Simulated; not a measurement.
# CH12O12Si3Sn: single points with varied inputs, part 2 of 2

Gaussian basis; the settings change from run to run. Earlier steps stand in the parts before.

### 7 revPBE/def2-mTZVP

This run has D3(BJ) with three-body dispersion, relativity set to scalar.

in.yaml reads:

```yaml
crystal:
  periodic: [false, false, false]
  atoms:
    - {symbol: C, position_ang: [-3.215704, 0.062345, 0.323639]}
    - {symbol: Sn, position_ang: [-1.121005, 0.138538, 0.376876]}
    - {symbol: O, position_ang: [-0.158197, 1.843139, 0.161810]}
    - {symbol: Si, position_ang: [-0.362091, 2.747377, -1.178298]}
    - {symbol: O, position_ang: [-0.478522, 4.336141, -0.852634]}
    - {symbol: O, position_ang: [-1.808781, 2.195013, -1.737179]}
    - {symbol: O, position_ang: [0.851795, 2.578663, -2.243161]}
    - {symbol: O, position_ang: [-0.172196, -0.879716, -1.000323]}
    - {symbol: Si, position_ang: [1.422064, -0.849124, -1.249839]}
    - {symbol: O, position_ang: [2.169875, 0.017307, -0.055714]}
    - {symbol: O, position_ang: [2.137012, -2.302067, -1.289447]}
    - {symbol: O, position_ang: [1.651184, -0.124827, -2.710051]}
    - {symbol: O, position_ang: [-0.357863, -0.488419, 2.055932]}
    - {symbol: Si, position_ang: [0.288792, -1.927386, 2.422166]}
    - {symbol: O, position_ang: [0.345321, -2.203945, 4.029047]}
    - {symbol: O, position_ang: [-0.703220, -3.055997, 1.777369]}
    - {symbol: O, position_ang: [1.803643, -2.035342, 1.803899]}
    - {symbol: H, position_ang: [-3.512110, -0.241479, -0.678126]}
    - {symbol: H, position_ang: [-3.553080, -0.658812, 1.065635]}
    - {symbol: H, position_ang: [-3.603773, 1.055769, 0.539209]}
    - {symbol: H, position_ang: [0.314760, 4.855880, -0.987566]}
    - {symbol: H, position_ang: [-2.104115, 2.500154, -2.595793]}
    - {symbol: H, position_ang: [1.117417, 1.687615, -2.523789]}
    - {symbol: H, position_ang: [1.765765, 0.872340, 0.146392]}
    - {symbol: H, position_ang: [2.146756, -2.770174, -0.447454]}
    - {symbol: H, position_ang: [2.509751, -0.261365, -3.116102]}
    - {symbol: H, position_ang: [1.138972, -1.915650, 4.481204]}
    - {symbol: H, position_ang: [-0.632998, -3.949823, 2.113304]}
    - {symbol: H, position_ang: [2.120537, -1.226173, 1.368995]}
basis:
  gaussian: {orbitals: def2-mTZVP}
hamiltonian: {xc: {name: revPBE}, dispersion: d3bjatm, pseudopotentials: {relativity: scalar}}
```

Run with:

```console
$ dft run in.yaml --threads 11 --pin off --events-out ev --progress --plain --max-ram 110592MiB --backend cuda --devices 0, --max-vram 75GiB
```

The program printed:

```text
Functional definition: revPBE
  name "revPBE"
  cite "Zhang & Yang, Phys. Rev. Lett. 80, 890 (1998) doi:10.1103/PhysRevLett.80.890"
  cite "Perdew, Burke & Ernzerhof, Phys. Rev. Lett. 77, 3865 (1996) doi:10.1103/PhysRevLett.77.3865"
  parameter kappa = 1.245
  parameter beta = 0.06672455060314922
  exchange = pbe_x(kappa = kappa, mu = beta*pi^2/3)
  correlation = pbe_c(beta = beta)
3555 factors; their error is unknown
mean field evaluation 1: about -55272.0417 eV, gradient 2.0e2 eV
mean field evaluation 2: about -55095.5254 eV, gradient 3.6e2 eV
mean field evaluation 4: about -55334.8424 eV, gradient 3.8e1 eV
mean field evaluation 8: about -55337.7457 eV, gradient 4.6e-1 eV
mean field evaluation 16: about -55337.6763 eV, gradient 3.1e-3 eV
mean field -55337.67628255 eV, -2033.6220941595 hartree, gradient 6.5e-5 eV, S^2 0.000000; 0 other end points of the search recorded, 0 dependent functions left out
reference -55337.67637812 eV, -2033.6220976716 hartree; 89, 89 occupied and 356, 356 virtual orbitals, 3555 factors
Total energy: -55340.00108522 eV, -2033.7075290819 hartree
Relativity: scalar
```

Wall time 2.8 s (1 × H100 with 11 threads, shared host).

### 8 B3LYP5/def2-SVPD

Edit in.yaml of step 7 so:

```diff
@@ -33,3 +33,3 @@
 basis:
-  gaussian: {orbitals: def2-mTZVP}
-hamiltonian: {xc: {name: revPBE}, dispersion: d3bjatm, pseudopotentials: {relativity: scalar}}
+  gaussian: {orbitals: def2-SVPD}
+hamiltonian: {xc: {name: B3LYP5}}
```

Launched as before.

The program printed (excerpt; [...] marks lines left out):

```text
Functional definition: B3LYP5
  name "B3LYP5"
  cite "Stephens, Devlin, Chabalowski & Frisch, J. Phys. Chem. 98, 11623 (1994) doi:10.1021/j100096a001"
  cite "Becke, Phys. Rev. A 38, 3098 (1988) doi:10.1103/PhysRevA.38.3098"
  cite "Lee, Yang & Parr, Phys. Rev. B 37, 785 (1988) doi:10.1103/PhysRevB.37.785"
  cite "Vosko, Wilk & Nusair, Can. J. Phys. 58, 1200 (1980) doi:10.1139/p80-159"
[...]
4270 factors; their error is unknown
[...]
mean field -55239.76274418 eV, -2030.0238379925 hartree, gradient 8.6e-5 eV, S^2 0.000000; 0 other end points of the search recorded, 0 dependent functions left out
reference -55239.76323895 eV, -2030.0238561751 hartree; 89, 89 occupied and 407, 407 virtual orbitals, 4270 factors
Total energy: -55239.76323895 eV, -2030.0238561751 hartree
```

Run time: 2.6 s. Hardware: 1 × H100 with 11 threads, shared host.

### 9 HSE06/def2-TZVP

Options: unrestricted orbitals, high accuracy.

Edit in.yaml of step 8 so:

```diff
@@ -33,3 +33,6 @@
 basis:
-  gaussian: {orbitals: def2-SVPD}
-hamiltonian: {xc: {name: B3LYP5}}
+  gaussian: {orbitals: def2-TZVP}
+magnetization: {spin_polarized: true, initial_magnetization: 0}
+hamiltonian: {xc: {name: HSE06}}
+accuracy: high
+output: {forces: true}
```

Same command.

The program printed (excerpt; [...] marks lines left out):

```text
Functional definition: HSE06
  name "HSE06"
  cite "Heyd, Scuseria & Ernzerhof, J. Chem. Phys. 118, 8207 (2003) doi:10.1063/1.1564060"
  cite "Krukau, Vydrov, Izmaylov & Scuseria, J. Chem. Phys. 125, 224106 (2006) doi:10.1063/1.2404663"
  cite "Heyd & Scuseria, J. Chem. Phys. 120, 7274 (2004) doi:10.1063/1.1668634"
  cite "Ernzerhof & Perdew, J. Chem. Phys. 109, 3313 (1998) doi:10.1063/1.476928"
  cite "Perdew, Burke & Ernzerhof, Phys. Rev. Lett. 77, 3865 (1996) doi:10.1103/PhysRevLett.77.3865"
  parent pbe
[...]
  # The whole range is PBE's own exchange, as in plane waves. The composition of these papers is wPBEh.
[...]
11853 factors; integrals over basis functions are off by at most 4.7e-7 eV
209 factors; integrals over basis functions are off by at most 1.7e-9 eV
[...]
Atom 19 at    -3.603773     1.055769     0.539209 Å, force    -0.006868     0.001703     0.003411 eV/Å
Atom 20 at     0.314760     4.855880    -0.987566 Å, force     0.008497     0.004215    -0.001874 eV/Å
Atom 21 at    -2.104115     2.500154    -2.595793 Å, force    -0.003449     0.009123    -0.015434 eV/Å
Atom 22 at     1.117417     1.687615    -2.523789 Å, force     0.001683    -0.002346    -0.004601 eV/Å
Atom 23 at     1.765765     0.872340     0.146392 Å, force     0.000421     0.006620    -0.001406 eV/Å
Atom 24 at     2.146756    -2.770174    -0.447454 Å, force     0.000874    -0.001240     0.003119 eV/Å
Atom 25 at     2.509751    -0.261365    -3.116102 Å, force     0.012890    -0.004787    -0.004306 eV/Å
Atom 26 at     1.138972    -1.915650     4.481204 Å, force     0.007130     0.003140     0.000778 eV/Å
Atom 27 at    -0.632998    -3.949823     2.113304 Å, force     0.003108    -0.011580     0.007587 eV/Å
Atom 28 at     2.120537    -1.226173     1.368995 Å, force     0.000085     0.002634     0.002952 eV/Å
Dipole moment:    -0.240775     0.130348    -0.158782 e Å
```

Wall time 19 s (1 × H100 with 11 threads, shared host); peak host memory 4.3 GiB.

Largest force 0.041 eV/Å, dipole 1.52 D, ⟨S²⟩ 0.000.

### 10 B3LYP/def2-TZVP

This run has charge +1, multiplicity 2, restricted open-shell orbitals.

Edit in.yaml of step 9 so:

```diff
@@ -34,5 +34,5 @@
   gaussian: {orbitals: def2-TZVP}
-magnetization: {spin_polarized: true, initial_magnetization: 0}
-hamiltonian: {xc: {name: HSE06}}
-accuracy: high
+total_charge: 1
+magnetization: {spin_polarized: false, initial_magnetization: 1}
+hamiltonian: {xc: {name: B3LYP}}
 output: {forces: true}
```

Launched as before.

The program printed (excerpt; [...] marks lines left out):

```text
Functional definition: B3LYP
  name "B3LYP"
  cite "Stephens, Devlin, Chabalowski & Frisch, J. Phys. Chem. 98, 11623 (1994) doi:10.1021/j100096a001"
  cite "Becke, Phys. Rev. A 38, 3098 (1988) doi:10.1103/PhysRevA.38.3098"
  cite "Lee, Yang & Parr, Phys. Rev. B 37, 785 (1988) doi:10.1103/PhysRevB.37.785"
  cite "Vosko, Wilk & Nusair, Can. J. Phys. 58, 1200 (1980) doi:10.1139/p80-159"
[...]
3735 factors; their error is unknown
[...]
mean field -55287.26743745 eV, -2031.7696032705 hartree, gradient 5.8e-6 eV, S^2 0.750000; 11 other end points of the search recorded, 0 dependent functions left out
[...]
reference -55287.26785299 eV, -2031.7696185412 hartree; 89, 88 occupied and 547, 548 virtual orbitals, 3735 factors
Total energy: -55287.26785299 eV, -2031.7696185412 hartree
Atom 0 at    -3.215704     0.062345     0.323639 Å, force    -0.721852    -0.018864     0.013019 eV/Å
[...]
Atom 19 at    -3.603773     1.055769     0.539209 Å, force     0.085477     0.005268     0.030416 eV/Å
Atom 20 at     0.314760     4.855880    -0.987566 Å, force     0.226752     0.386259    -0.029731 eV/Å
Atom 21 at    -2.104115     2.500154    -2.595793 Å, force    -0.230872     0.079671    -0.272466 eV/Å
Atom 22 at     1.117417     1.687615    -2.523789 Å, force     0.194109    -0.325812    -0.355611 eV/Å
Atom 23 at     1.765765     0.872340     0.146392 Å, force     0.225153     0.150598     0.100626 eV/Å
Atom 24 at     2.146756    -2.770174    -0.447454 Å, force     0.201083    -0.312603     0.018421 eV/Å
Atom 25 at     2.509751    -0.261365    -3.116102 Å, force     0.201261    -0.004888    -0.250606 eV/Å
Atom 26 at     1.138972    -1.915650     4.481204 Å, force     0.190037     0.117406     0.406349 eV/Å
Atom 27 at    -0.632998    -3.949823     2.113304 Å, force    -0.180290    -0.406810     0.120464 eV/Å
Atom 28 at     2.120537    -1.226173     1.368995 Å, force     0.308507     0.254985    -0.125678 eV/Å
Dipole moment:    -0.184052     0.186243     0.036771 e Å
```

It took 23 s on 1 × H100 with 11 threads, shared host.

Largest force 1.259 eV/Å.

### 11 The runs in one table

```csv
level,charge,multiplicity,geometry,functions,energy (eV),time
B3LYP/x2c-TZVPPall,0,3,shaken,757,-217594.860,90 s
revPBE0/def2-SVP,0,1,relaxed,322,-55234.500,15 s
wB97/def2-SVP,0,1,relaxed,322,-55248.192,21 s
B97/def2-SVPD,0,1,relaxed,496,-55242.898,22 s
wB97/def2-TZVPP,1,2,shaken,747,-55260.838,27 s
revPBE/def2-mTZVP,0,1,relaxed,445,-55340.001,2.8 s
B3LYP5/def2-SVPD,0,1,relaxed,496,-55239.763,2.6 s
HSE06/def2-TZVP,0,1,relaxed,636,-55255.143,19 s
B3LYP/def2-TZVP,1,2,relaxed,636,-55287.268,23 s
```

### 12 What came out

What follows sums up all 2 parts.

| quantity | value |
| --- | --- |
| runs | 9 |
| quickest | B3LYP5/def2-SVPD, 2.6 s |
| slowest | B3LYP/x2c-TZVPPall, 90 s |
| spread of total energies, same state and geometry | 105.5 eV |
| dipole, same state and geometry | 1.42 to 1.52 D |

What this shows: B3LYP/x2c-TZVPPall took 35 times as long as B3LYP5/def2-SVPD. The jobs differ in tasks and options as well as level. Total energies at one charge and spin differ by 106 eV between levels, so only differences within one level mean anything. Some of these runs are scalar-relativistic and others not, which shifts the totals of all-electron atoms past neon by eV; core potentials, where a basis has them, take the core out of the total altogether. At the PBE0-D4/def2-TZVP geometry and in the same state, runs without warnings or point charges leave forces up to 0.89 eV/Å (wB97/def2-SVP). At that geometry and state the dipole changes by 7 % between the lowest and highest value.

Hardware used for the timed runs behind this: 11 threads (processor not recorded), plus one NVIDIA H100 GPU for 7 of the runs. The program was a development build.
